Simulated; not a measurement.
Program: an electronic-structure code.

Input:

```yaml
accuracy: low
crystal:
  lattice:
    - [5.301233, -6.985881, 0.0]
    - [5.301233, 6.985881, 0.0]
    - [0.0, 0.0, 12.28885]
  atoms:
    - { symbol: Cs, position: [0.56041203, 0.15790271, 0.12336204] }
    - { symbol: Cs, position: [0.39138441, 0.65614077, 0.34504353] }
    - { symbol: Cu, position: [0.16032508, 0.20550717, 0.26542872] }
    - { symbol: Cu, position: [0.88290786, 0.81127826, -0.02691919] }
    - { symbol: Cu, position: [0.8334316, 0.84241099, 0.30547249] }
    - { symbol: Cu, position: [0.19284875, 0.08046913, -0.04403036] }
    - { symbol: I, position: [0.13799402, 0.866073, 0.12247246] }
    - { symbol: I, position: [0.89577549, 0.19792965, 0.35298824] }
    - { symbol: I, position: [0.87591304, 0.61813227, 0.44300434] }
    - { symbol: I, position: [0.20688449, 0.33975511, 0.07725253] }
    - { symbol: I, position: [0.68895731, 0.67404446, 0.16958481] }
    - { symbol: I, position: [0.41206878, 0.26712695, 0.36421663] }
    - { symbol: Cs, position: [0.69764681, 0.33851872, 0.62151951] }
    - { symbol: Cs, position: [0.36917276, 0.67998271, 0.88630296] }
    - { symbol: Cu, position: [0.04840595, 0.20478755, 0.74124919] }
    - { symbol: Cu, position: [0.78098743, 0.83230876, 0.53841206] }
    - { symbol: Cu, position: [0.81868293, 0.89536577, 0.79043028] }
    - { symbol: Cu, position: [0.11217833, 0.24286307, 0.52536178] }
    - { symbol: I, position: [0.06755114, 0.97316123, 0.58933648] }
    - { symbol: I, position: [0.87951198, 0.09205753, 0.93831514] }
    - { symbol: I, position: [0.81216492, 0.53735673, 0.88055755] }
    - { symbol: I, position: [0.17509621, 0.50899884, 0.62059906] }
    - { symbol: I, position: [0.56490781, 0.85020805, 0.63201216] }
    - { symbol: I, position: [0.34892033, 0.19294945, 0.78678368] }
basis:
  ecutwfc: 420.0
kpoints:
  mp_grid: { grid: [2, 2, 1] }
hamiltonian:
  xc: pbe
scf:
  occupations: { method: fermi_dirac, width: 0.05 }
  lower_state_search: "off"
  max_iter: 69
md:
  timestep: 3
  n_steps: 25
  ensemble: nve
  temperature: 1560.0
  initial_velocities: maxwell_boltzmann
  seed: 76292
  friction: 0.01
```

Run as:

```bash
$ dft run input.yaml --threads 4 --pin off --max-ram 10240MiB --backend cpu --events-out ev --progress --plain --runs-dir out
```

Problem. What does the program answer?

Solution. The program refused the input.

```
Error: invalid value for `md.friction`: only applies to ensemble: nvt_langevin or npt_langevin — drop it or switch ensemble
```

The PBE dynamics run behind this (24 atoms in its input) lasted 0.03 s of wall time on 4 threads of Intel Xeon Platinum 8259CL (Skylake/Cascade Lake). The host was shared, and the program was a development build.
